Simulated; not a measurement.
**C6H18N2O2Zr: a spread of methods and bases**

Aim: run C6H18N2O2Zr under a spread of inputs, and see what each costs and gives.

Computed with an electronic-structure code, Gaussian basis. Level: the settings change from run to run.

## (1) The molecule

An earlier PBE0-D4 in a triple-zeta def2 set relaxation fixed the geometry. Zr takes a core potential in def2 sets; no spin-orbit term is included.

SMILES `C[O][Zr]([O]C)([N](C)C)[N](C)C`, 29 atoms, charge 0, spin multiplicity 1.

Atoms are counted from 1 here; the program's logs count them from 0.

Bond lengths: C1–O2 1.385 Å, C1–H12 1.097 Å, C1–H13 1.097 Å, C1–H14 1.097 Å, O2–Zr3 1.939 Å, Zr3–O4 1.940 Å, Zr3–N6 2.040 Å, Zr3–N9 2.049 Å, O4–C5 1.385 Å, C5–H15 1.097 Å, C5–H16 1.097 Å, C5–H17 1.097 Å, N6–C7 1.441 Å, N6–C8 1.441 Å, C7–H18 1.101 Å, C7–H19 1.100 Å, C7–H20 1.094 Å, C8–H21 1.101 Å and more. Angles: O2–C1–H12 111.1°, O2–C1–H13 111.2°, O2–C1–H14 110.6°, H12–C1–H13 108.1°, H12–C1–H14 107.8°, H13–C1–H14 107.9°, C1–O2–Zr3 166.7°, O2–Zr3–O4 113.8°, O2–Zr3–N6 109.9°, O2–Zr3–N9 108.6°, O4–Zr3–N6 110.0°, O4–Zr3–N9 108.5°, N6–Zr3–N9 105.6°, Zr3–O4–C5 166.9°, O4–C5–H15 111.1°, O4–C5–H16 111.2°, O4–C5–H17 110.6°, H15–C5–H16 108.1° and more.

## (2) r2SCAN/def2-TZVP

Set apart from the defaults: atoms shaken by 0.08 Å, the search for lower states set to light.

Input file in.yaml:

```yaml
crystal:
  periodic: [false, false, false]
  atoms:
    - {symbol: C, position_ang: [-0.608818, -1.712683, -3.184810]}
    - {symbol: O, position_ang: [-0.546010, -0.786685, -1.964983]}
    - {symbol: Zr, position_ang: [-0.203549, 0.055478, -0.348596]}
    - {symbol: O, position_ang: [-1.846349, -0.449036, 0.897172]}
    - {symbol: C, position_ang: [-2.894218, -0.920504, 1.748662]}
    - {symbol: N, position_ang: [0.179967, 1.831549, -0.300016]}
    - {symbol: C, position_ang: [0.640300, 2.523214, -1.455634]}
    - {symbol: C, position_ang: [-0.329764, 3.009183, 0.768207]}
    - {symbol: N, position_ang: [1.253548, -0.971446, 0.806907]}
    - {symbol: C, position_ang: [2.491212, -0.345476, 1.241101]}
    - {symbol: C, position_ang: [1.095089, -2.319780, 1.021145]}
    - {symbol: H, position_ang: [-1.450022, -2.190615, -3.346078]}
    - {symbol: H, position_ang: [0.462768, -2.355995, -3.155946]}
    - {symbol: H, position_ang: [-0.389289, -0.950914, -3.952209]}
    - {symbol: H, position_ang: [-3.677202, -1.301803, 1.037003]}
    - {symbol: H, position_ang: [-2.536491, -1.439959, 2.571371]}
    - {symbol: H, position_ang: [-3.449994, 0.004849, 2.305760]}
    - {symbol: H, position_ang: [-0.027031, 3.336954, -1.788574]}
    - {symbol: H, position_ang: [1.725116, 3.039230, -1.118569]}
    - {symbol: H, position_ang: [0.892489, 1.766161, -2.291923]}
    - {symbol: H, position_ang: [0.520742, 3.462465, 1.123383]}
    - {symbol: H, position_ang: [-0.830399, 2.414767, 1.484278]}
    - {symbol: H, position_ang: [-1.024623, 3.702829, 0.264595]}
    - {symbol: H, position_ang: [2.401332, 0.709582, 1.040551]}
    - {symbol: H, position_ang: [3.284322, -0.955885, 0.695996]}
    - {symbol: H, position_ang: [2.437157, -0.655264, 2.412211]}
    - {symbol: H, position_ang: [1.952873, -2.880187, 0.470894]}
    - {symbol: H, position_ang: [1.094713, -2.536962, 1.954318]}
    - {symbol: H, position_ang: [0.103587, -2.678346, 0.713266]}
basis:
  gaussian: {orbitals: def2-TZVP}
hamiltonian: {xc: {name: r2SCAN}}
scf: {lower_state_search: light}
```

The run is started by

```sh
dft run in.yaml --threads 10 --pin off --events-out ev --progress --plain --max-ram 110592MiB --backend cuda --devices 0, --max-vram 75GiB
```

Standard output:

```text
Functional definition: r2SCAN
  name "r2SCAN"
  cite "Furness, Kaplan, Ning, Perdew & Sun, J. Phys. Chem. Lett. 11, 8208 (2020) doi:10.1021/acs.jpclett.0c02405"
  cite "Furness, Kaplan, Ning, Perdew & Sun, J. Phys. Chem. Lett. 11, 9248 (2020) doi:10.1021/acs.jpclett.0c03077"
  parent r2scan
  parameter k0 = 0.174
  parameter k1 = 0.065
  parameter a1 = 4.9479
  exchange = r2scan_x(k0 = k0, k1 = k1, a1 = a1)
  correlation = r2scan_c
2805 factors; their error is unknown
mean field evaluation 1: about -14831.1197 eV, gradient 1.3e2 eV
mean field evaluation 2: about -14622.5973 eV, gradient 3.1e2 eV
mean field evaluation 4: about -14865.9617 eV, gradient 3.4e1 eV
mean field evaluation 8: about -14868.0224 eV, gradient 9.5e-1 eV
mean field evaluation 16: about -14867.9564 eV, gradient 1.2e-2 eV
mean field -14867.95641082 eV, -546.3873202348 hartree, gradient 7.9e-5 eV, S^2 0.000000; 0 other end points of the search recorded, 0 dependent functions left out
reference -14867.95643596 eV, -546.3873211586 hartree; 48, 48 occupied and 410, 410 virtual orbitals, 2805 factors
Total energy: -14867.95643596 eV, -546.3873211586 hartree
```

Run time: 2.3 s. Hardware: 1 × H100 with 10 threads, shared host.

## (3) wB97M-V/STO-3G


Input file in.yaml:

```yaml
crystal:
  periodic: [false, false, false]
  atoms:
    - {symbol: C, position_ang: [-0.563014, -1.619585, -3.106185]}
    - {symbol: O, position_ang: [-0.552051, -0.819627, -1.975683]}
    - {symbol: Zr, position_ang: [-0.403903, -0.077411, -0.190068]}
    - {symbol: O, position_ang: [-1.981399, -0.352494, 0.904314]}
    - {symbol: C, position_ang: [-2.974805, -0.828597, 1.743365]}
    - {symbol: N, position_ang: [0.032917, 1.912443, -0.298091]}
    - {symbol: C, position_ang: [0.689486, 2.531775, -1.421295]}
    - {symbol: C, position_ang: [-0.342706, 2.863307, 0.717354]}
    - {symbol: N, position_ang: [1.197832, -0.944704, 0.747415]}
    - {symbol: C, position_ang: [2.417286, -0.381208, 1.258432]}
    - {symbol: C, position_ang: [1.121466, -2.369475, 0.948650]}
    - {symbol: H, position_ang: [-1.518182, -2.149285, -3.205481]}
    - {symbol: H, position_ang: [0.238885, -2.367469, -3.071360]}
    - {symbol: H, position_ang: [-0.419673, -1.013663, -4.008764]}
    - {symbol: H, position_ang: [-3.703523, -1.432564, 1.189325]}
    - {symbol: H, position_ang: [-2.554639, -1.451330, 2.542906]}
    - {symbol: H, position_ang: [-3.514922, 0.002470, 2.212385]}
    - {symbol: H, position_ang: [0.054225, 3.294216, -1.897270]}
    - {symbol: H, position_ang: [1.624938, 3.028166, -1.121922]}
    - {symbol: H, position_ang: [0.939570, 1.788652, -2.184071]}
    - {symbol: H, position_ang: [0.534974, 3.378235, 1.136440]}
    - {symbol: H, position_ang: [-0.859343, 2.366629, 1.544030]}
    - {symbol: H, position_ang: [-1.017721, 3.638203, 0.323272]}
    - {symbol: H, position_ang: [2.440322, 0.697250, 1.088371]}
    - {symbol: H, position_ang: [3.304987, -0.817692, 0.773726]}
    - {symbol: H, position_ang: [2.526477, -0.554085, 2.340893]}
    - {symbol: H, position_ang: [1.939789, -2.904869, 0.442593]}
    - {symbol: H, position_ang: [1.161106, -2.640892, 2.015037]}
    - {symbol: H, position_ang: [0.181609, -2.776375, 0.551679]}
basis:
  gaussian: {orbitals: STO-3G}
hamiltonian: {xc: {name: wB97M-V}}
accuracy: high
```

The run is started by

```sh
dft run in.yaml --threads 10 --pin off --events-out ev --progress --plain --max-ram 110592MiB --backend cpu
```

Standard output, shortened:

```text
Functional definition: wB97M-V
  name "wB97M-V"
  cite "Mardirossian & Head-Gordon, J. Chem. Phys. 144, 214110 (2016) doi:10.1063/1.4952647"
  cite "Becke, J. Chem. Phys. 107, 8554 (1997) doi:10.1063/1.475007"
  cite "Vydrov & Van Voorhis, J. Chem. Phys. 133, 244103 (2010) doi:10.1063/1.3521275"
  # Of w^i u^j: cxij and so on, Table III.
[...]
  gx(w, u) = 1 - cx + cx01*u + cx10*w
  gss(w, u) = css00 + css04*u^4 + css10*w + css20*w^2 + css43*w^4*u^3
  gos(w, u) = cos00 + cos10*w + (cos20 + cos21*u)*w^2 + (cos60 + cos61*u)*w^6
[...]
      + integral(e_c_pw_mod_opposite_spin*gos(b97_w_opposite, b97_u_opposite)) + vv10(b, c)
2222 factors; integrals over basis functions are off by at most 7.3e-9 eV
591 factors; integrals over basis functions are off by at most 1.6e-9 eV
[...]
mean field -108797.22958629 eV, -3998.2244418853 hartree, gradient 6.9e-8 eV, S^2 0.000000; 0 other end points of the search recorded, 0 dependent functions left out
reference -108797.22959201 eV, -3998.2244420955 hartree; 62, 62 occupied and 33, 33 virtual orbitals, 2222 factors
Total energy: -108797.22959201 eV, -3998.2244420955 hartree
```

Run time: 24 s. Hardware: 10 threads, shared host.

## (4) revPBE0/x2c-TZVPPall

Set apart from the defaults: D3(BJ) with three-body dispersion.

in.yaml, as its differences from that of step 3:

```diff
@@ -33,4 +33,4 @@
 basis:
-  gaussian: {orbitals: STO-3G}
-hamiltonian: {xc: {name: wB97M-V}}
-accuracy: high
+  gaussian: {orbitals: x2c-TZVPPall}
+hamiltonian: {xc: {name: revPBE0}, dispersion: d3bjatm}
+output: {forces: true}
```

The run is started by

```sh
dft run in.yaml --threads 10 --pin off --events-out ev --progress --plain --max-ram 110592MiB --backend cuda --devices 0, --max-vram 75GiB
```

Standard output, shortened:

```text
Functional definition: revPBE0
  name "revPBE0"
  cite "Zhang & Yang, Phys. Rev. Lett. 80, 890 (1998) doi:10.1103/PhysRevLett.80.890"
  cite "Adamo & Barone, J. Chem. Phys. 110, 6158 (1999) doi:10.1063/1.478522"
  cite "Perdew, Burke & Ernzerhof, Phys. Rev. Lett. 77, 3865 (1996) doi:10.1103/PhysRevLett.77.3865"
[...]
3377 factors; their error is unknown
[...]
mean field -111513.94036066 eV, -4098.0617213908 hartree, gradient 3.7e-5 eV, S^2 0.000000; 0 other end points of the search recorded, 0 dependent functions left out
[...]
reference -111513.94044039 eV, -4098.0617243209 hartree; 62, 62 occupied and 579, 579 virtual orbitals, 3377 factors
Total energy: -111515.40705581 eV, -4098.1156214434 hartree
Relativity: scalar
Atom 0 at    -0.563014    -1.619585    -3.106185 Å, force    -0.000830    -0.073103    -0.094580 eV/Å
[...]
Atom 19 at     0.939570     1.788652    -2.184071 Å, force    -0.007051     0.009519     0.018280 eV/Å
Atom 20 at     0.534974     3.378235     1.136440 Å, force    -0.013401    -0.011707    -0.007684 eV/Å
Atom 21 at    -0.859343     2.366629     1.544030 Å, force     0.010877     0.004480    -0.019132 eV/Å
Atom 22 at    -1.017721     3.638203     0.323272 Å, force     0.010023    -0.014071     0.008242 eV/Å
Atom 23 at     2.440322     0.697250     1.088371 Å, force    -0.010956    -0.019352    -0.001973 eV/Å
Atom 24 at     3.304987    -0.817692     0.773726 Å, force    -0.014194     0.007532     0.006834 eV/Å
Atom 25 at     2.526477    -0.554085     2.340893 Å, force    -0.001952     0.003453    -0.017258 eV/Å
Atom 26 at     1.939789    -2.904869     0.442593 Å, force    -0.015404     0.009987     0.006139 eV/Å
Atom 27 at     1.161106    -2.640892     2.015037 Å, force    -0.003279     0.005510    -0.018265 eV/Å
Atom 28 at     0.181609    -2.776375     0.551679 Å, force     0.017675     0.013045     0.006228 eV/Å
Dipole moment:    -0.023723    -0.067873    -0.000570 e Å
```

Run time: 4.1 s. Hardware: 1 × H100 with 10 threads, shared host.

Largest force 0.143 eV/Å, dipole 0.35 D.

## (5) PBE0-DH/def2-TZVPP

Options: atoms shaken by 0.15 Å, density fitting with def2-universal-jkfit, the search for lower states set to off.

Input file in.yaml:

```yaml
crystal:
  periodic: [false, false, false]
  atoms:
    - {symbol: C, position_ang: [-0.373583, -1.664502, -3.337084]}
    - {symbol: O, position_ang: [-0.191619, -0.964423, -1.899647]}
    - {symbol: Zr, position_ang: [-0.757159, -0.350479, -0.308477]}
    - {symbol: O, position_ang: [-2.049905, -0.633767, 0.964991]}
    - {symbol: C, position_ang: [-3.239627, -1.046322, 1.603228]}
    - {symbol: N, position_ang: [-0.088102, 1.931249, -0.535635]}
    - {symbol: C, position_ang: [0.778547, 2.689160, -1.417732]}
    - {symbol: C, position_ang: [-0.697030, 2.739367, 0.650518]}
    - {symbol: N, position_ang: [1.049362, -0.712010, 0.665947]}
    - {symbol: C, position_ang: [2.314940, -0.425375, 1.325562]}
    - {symbol: C, position_ang: [1.150159, -2.393735, 1.017938]}
    - {symbol: H, position_ang: [-1.462585, -2.196051, -3.324513]}
    - {symbol: H, position_ang: [0.501472, -2.306005, -3.207450]}
    - {symbol: H, position_ang: [-0.572151, -1.249570, -3.948636]}
    - {symbol: H, position_ang: [-3.583156, -1.576887, 1.240881]}
    - {symbol: H, position_ang: [-2.427951, -1.480545, 2.433446]}
    - {symbol: H, position_ang: [-3.325363, -0.003646, 1.953329]}
    - {symbol: H, position_ang: [0.041625, 3.410123, -2.022568]}
    - {symbol: H, position_ang: [1.775505, 3.176834, -1.289455]}
    - {symbol: H, position_ang: [0.924391, 1.602238, -2.418241]}
    - {symbol: H, position_ang: [0.395802, 3.457182, 1.070440]}
    - {symbol: H, position_ang: [-1.095304, 2.354101, 1.710161]}
    - {symbol: H, position_ang: [-0.916502, 3.281295, 0.331276]}
    - {symbol: H, position_ang: [2.675181, 0.758951, 1.089837]}
    - {symbol: H, position_ang: [3.183225, -1.012717, 0.863227]}
    - {symbol: H, position_ang: [2.678036, -0.664204, 2.372585]}
    - {symbol: H, position_ang: [1.970042, -3.103365, 0.244530]}
    - {symbol: H, position_ang: [1.005238, -2.939742, 1.862669]}
    - {symbol: H, position_ang: [0.055503, -2.809486, 0.772151]}
basis:
  gaussian: {orbitals: def2-TZVPP, fitting: {mean_field: def2-universal-jkfit}}
hamiltonian: {xc: {name: PBE0-DH}}
scf: {lower_state_search: off}
output: {forces: true}
```

Launched as before.

Standard output, shortened:

```text
Functional definition: PBE0-DH
  name "PBE0-DH"
  cite "Brémond & Adamo, J. Chem. Phys. 135, 024106 (2011) doi:10.1063/1.3604569"
  cite "Perdew, Burke & Ernzerhof, Phys. Rev. Lett. 77, 3865 (1996) doi:10.1103/PhysRevLett.77.3865"
[...]
1337 factors; integrals over basis functions are off by at most 1.1e0 eV
[...]
mean field -14824.53832710 eV, -544.7917350880 hartree, gradient 1.1e-6 eV, S^2 0.000000; 0 other end points of the search recorded, 0 dependent functions left out
10 core orbitals not correlated: weight in the atoms' cores, before any rotation towards them, 1.000 or more for the frozen orbitals, at most 0.000 for the correlated occupied ones
reference -14824.53836675 eV, -544.7917365451 hartree; 38, 38 occupied and 570, 570 virtual orbitals, 1337 factors
second order -80.36204757 eV of doubles, -0.00000000 eV of singles
[...]
Atom 20 at     0.395802     3.457182     1.070440 Å, force    -2.696608    -2.197244    -0.468896 eV/Å
Atom 21 at    -1.095304     2.354101     1.710161 Å, force     0.587169     0.346348    -3.350141 eV/Å
Atom 22 at    -0.916502     3.281295     0.331276 Å, force   -22.008668    47.285404   -26.936351 eV/Å
Atom 23 at     2.675181     0.758951     1.089837 Å, force    -1.208726    -3.135775     0.845688 eV/Å
Atom 24 at     3.183225    -1.012717     0.863227 Å, force    -1.154101     0.662122    -0.347079 eV/Å
Atom 25 at     2.678036    -0.664204     2.372585 Å, force    -2.081259     0.483420    -0.345757 eV/Å
Atom 26 at     1.970042    -3.103365     0.244530 Å, force    -2.540409     2.714426     2.368480 eV/Å
Atom 27 at     1.005238    -2.939742     1.862669 Å, force     1.187653    -0.063212     4.042296 eV/Å
Atom 28 at     0.055503    -2.809486     0.772151 Å, force     1.613281     0.749857    -1.036150 eV/Å
Dipole moment:    -0.892445    -0.735370    -0.333141 e Å
Checks for a lower state left out: starts, cluster_reference, orbital_swaps, neighbouring_geometries, increment
```

Wall time 5.5 s (1 × H100 with 10 threads, shared host); peak host memory 3 GiB.

Largest force 58.948 eV/Å, dipole 5.78 D.

## (6) PBE0/x2c-TZVPPall

Input file in.yaml:

```yaml
crystal:
  periodic: [false, false, false]
  atoms:
    - {symbol: C, position_ang: [-0.563014, -1.619585, -3.106185]}
    - {symbol: O, position_ang: [-0.552051, -0.819627, -1.975683]}
    - {symbol: Zr, position_ang: [-0.403903, -0.077411, -0.190068]}
    - {symbol: O, position_ang: [-1.981399, -0.352494, 0.904314]}
    - {symbol: C, position_ang: [-2.974805, -0.828597, 1.743365]}
    - {symbol: N, position_ang: [0.032917, 1.912443, -0.298091]}
    - {symbol: C, position_ang: [0.689486, 2.531775, -1.421295]}
    - {symbol: C, position_ang: [-0.342706, 2.863307, 0.717354]}
    - {symbol: N, position_ang: [1.197832, -0.944704, 0.747415]}
    - {symbol: C, position_ang: [2.417286, -0.381208, 1.258432]}
    - {symbol: C, position_ang: [1.121466, -2.369475, 0.948650]}
    - {symbol: H, position_ang: [-1.518182, -2.149285, -3.205481]}
    - {symbol: H, position_ang: [0.238885, -2.367469, -3.071360]}
    - {symbol: H, position_ang: [-0.419673, -1.013663, -4.008764]}
    - {symbol: H, position_ang: [-3.703523, -1.432564, 1.189325]}
    - {symbol: H, position_ang: [-2.554639, -1.451330, 2.542906]}
    - {symbol: H, position_ang: [-3.514922, 0.002470, 2.212385]}
    - {symbol: H, position_ang: [0.054225, 3.294216, -1.897270]}
    - {symbol: H, position_ang: [1.624938, 3.028166, -1.121922]}
    - {symbol: H, position_ang: [0.939570, 1.788652, -2.184071]}
    - {symbol: H, position_ang: [0.534974, 3.378235, 1.136440]}
    - {symbol: H, position_ang: [-0.859343, 2.366629, 1.544030]}
    - {symbol: H, position_ang: [-1.017721, 3.638203, 0.323272]}
    - {symbol: H, position_ang: [2.440322, 0.697250, 1.088371]}
    - {symbol: H, position_ang: [3.304987, -0.817692, 0.773726]}
    - {symbol: H, position_ang: [2.526477, -0.554085, 2.340893]}
    - {symbol: H, position_ang: [1.939789, -2.904869, 0.442593]}
    - {symbol: H, position_ang: [1.161106, -2.640892, 2.015037]}
    - {symbol: H, position_ang: [0.181609, -2.776375, 0.551679]}
basis:
  gaussian: {orbitals: x2c-TZVPPall}
hamiltonian: {xc: {name: PBE0}}
```

Launched as before.

Standard output:

```text
Functional definition: PBE0
  name "PBE0"
  cite "Adamo & Barone, J. Chem. Phys. 110, 6158 (1999) doi:10.1063/1.478522"
  cite "Perdew, Burke & Ernzerhof, Phys. Rev. Lett. 77, 3865 (1996) doi:10.1103/PhysRevLett.77.3865"
  parent pbe
  parameter a = 0.25
  parameter kappa = 0.804
  parameter beta = 0.06672455060314922
  exchange = (1 - a)*pbe_x(kappa = kappa, mu = beta*pi^2/3) + a*exact_x
  correlation = pbe_c(beta = beta)
3377 factors; their error is unknown
mean field evaluation 1: about -111471.5026 eV, gradient 1.2e2 eV
mean field evaluation 2: about -111391.1979 eV, gradient 2.4e2 eV
mean field evaluation 4: about -111499.9347 eV, gradient 9.9e0 eV
mean field evaluation 8: about -111500.1354 eV, gradient 3.9e-1 eV
mean field evaluation 16: about -111500.3851 eV, gradient 4.1e-4 eV
mean field -111500.38506407 eV, -4097.5635734293 hartree, gradient 4.0e-5 eV, S^2 0.000000; 0 other end points of the search recorded, 0 dependent functions left out
reference -111500.38512763 eV, -4097.5635757649 hartree; 62, 62 occupied and 579, 579 virtual orbitals, 3377 factors
Total energy: -111500.38512763 eV, -4097.5635757649 hartree
Relativity: scalar
```

Run time: 3 s. Hardware: 1 × H100 with 10 threads, shared host.

## (7) revPBE0/def2-TZVPP

Options: charge -1, multiplicity 2, atoms shaken by 0.03 Å, a grid of angular degree 47, high accuracy, the search for lower states set to light.

Input file in.yaml:

```yaml
crystal:
  periodic: [false, false, false]
  atoms:
    - {symbol: C, position_ang: [-0.513000, -1.607578, -3.114405]}
    - {symbol: O, position_ang: [-0.534105, -0.803673, -1.995385]}
    - {symbol: Zr, position_ang: [-0.400265, -0.068390, -0.223663]}
    - {symbol: O, position_ang: [-1.927585, -0.367650, 0.923800]}
    - {symbol: C, position_ang: [-2.927855, -0.811337, 1.711091]}
    - {symbol: N, position_ang: [0.033910, 1.910803, -0.294597]}
    - {symbol: C, position_ang: [0.704831, 2.476180, -1.451908]}
    - {symbol: C, position_ang: [-0.340802, 2.824451, 0.700855]}
    - {symbol: N, position_ang: [1.151756, -0.923495, 0.727311]}
    - {symbol: C, position_ang: [2.444903, -0.427147, 1.328325]}
    - {symbol: C, position_ang: [1.133983, -2.373926, 0.958283]}
    - {symbol: H, position_ang: [-1.501813, -2.125744, -3.244265]}
    - {symbol: H, position_ang: [0.221294, -2.426771, -3.024695]}
    - {symbol: H, position_ang: [-0.397945, -1.014816, -4.037943]}
    - {symbol: H, position_ang: [-3.706121, -1.393786, 1.224118]}
    - {symbol: H, position_ang: [-2.594737, -1.433078, 2.513368]}
    - {symbol: H, position_ang: [-3.513328, 0.004952, 2.184515]}
    - {symbol: H, position_ang: [0.053110, 3.251237, -1.888549]}
    - {symbol: H, position_ang: [1.662999, 3.004087, -1.133899]}
    - {symbol: H, position_ang: [0.948885, 1.793676, -2.211839]}
    - {symbol: H, position_ang: [0.520605, 3.415592, 1.157221]}
    - {symbol: H, position_ang: [-0.828960, 2.357700, 1.534699]}
    - {symbol: H, position_ang: [-1.000607, 3.658525, 0.262838]}
    - {symbol: H, position_ang: [2.449243, 0.721313, 1.040283]}
    - {symbol: H, position_ang: [3.287555, -0.835043, 0.781747]}
    - {symbol: H, position_ang: [2.549037, -0.572724, 2.320756]}
    - {symbol: H, position_ang: [1.965028, -2.863656, 0.448510]}
    - {symbol: H, position_ang: [1.166458, -2.682320, 2.020368]}
    - {symbol: H, position_ang: [0.216481, -2.745896, 0.527606]}
basis:
  gaussian: {orbitals: def2-TZVPP, final_grid: {core_spheres: 20, valence_spheres: 16, degree: 47}}
total_charge: -1
magnetization: {spin_polarized: true, initial_magnetization: 1}
hamiltonian: {xc: {name: revPBE0}}
accuracy: high
scf: {lower_state_search: light}
output: {forces: true}
```

Launched as before.

Standard output, shortened:

```text
Functional definition: revPBE0
  name "revPBE0"
  cite "Zhang & Yang, Phys. Rev. Lett. 80, 890 (1998) doi:10.1103/PhysRevLett.80.890"
  cite "Adamo & Barone, J. Chem. Phys. 110, 6158 (1999) doi:10.1063/1.478522"
  cite "Perdew, Burke & Ernzerhof, Phys. Rev. Lett. 77, 3865 (1996) doi:10.1103/PhysRevLett.77.3865"
[...]
11479 factors; integrals over basis functions are off by at most 1.2e-7 eV
[...]
mean field -14872.05983690 eV, -546.5381183618 hartree, gradient 6.2e-8 eV, S^2 0.750210; 10 other end points of the search recorded, 0 dependent functions left out
[...]
reference -14872.05984506 eV, -546.5381186616 hartree; 49, 48 occupied and 569, 570 virtual orbitals, 11479 factors
Total energy: -14872.05984506 eV, -546.5381186616 hartree
Atom 0 at    -0.513000    -1.607578    -3.114405 Å, force    -1.222536    -0.673500    -0.219406 eV/Å
[...]
Atom 19 at     0.948885     1.793676    -2.211839 Å, force     0.210531    -1.296994    -0.904723 eV/Å
Atom 20 at     0.520605     3.415592     1.157221 Å, force    -0.399352    -0.613427    -0.435246 eV/Å
Atom 21 at    -0.828960     2.357700     1.534699 Å, force    -0.570467    -0.348648     0.368590 eV/Å
Atom 22 at    -1.000607     3.658525     0.262838 Å, force     0.344211    -0.923246     0.624154 eV/Å
Atom 23 at     2.449243     0.721313     1.040283 Å, force     0.267703    -1.975862     1.030133 eV/Å
Atom 24 at     3.287555    -0.835043     0.781747 Å, force     0.407234    -0.406350    -0.073403 eV/Å
Atom 25 at     2.549037    -0.572724     2.320756 Å, force     0.131604    -0.511873     3.531353 eV/Å
Atom 26 at     1.965028    -2.863656     0.448510 Å, force     0.252079    -0.185267    -0.164315 eV/Å
Atom 27 at     1.166458    -2.682320     2.020368 Å, force    -0.062155     0.283907    -0.088991 eV/Å
Atom 28 at     0.216481    -2.745896     0.527606 Å, force    -0.479217    -0.633940    -0.121662 eV/Å
Dipole moment:     1.151409     0.249301     0.723594 e Å
```

Run time: 21 s. Hardware: 1 × H100 with 10 threads, shared host; peak host memory 3.2 GiB.

Largest force 6.816 eV/Å, ⟨S²⟩ 0.750.

(Continued in part 2 of 2.)

Hardware used for the timed runs behind this: 10 threads (processor not recorded), plus one NVIDIA H100 GPU for 6 of the runs. The program was a development build.
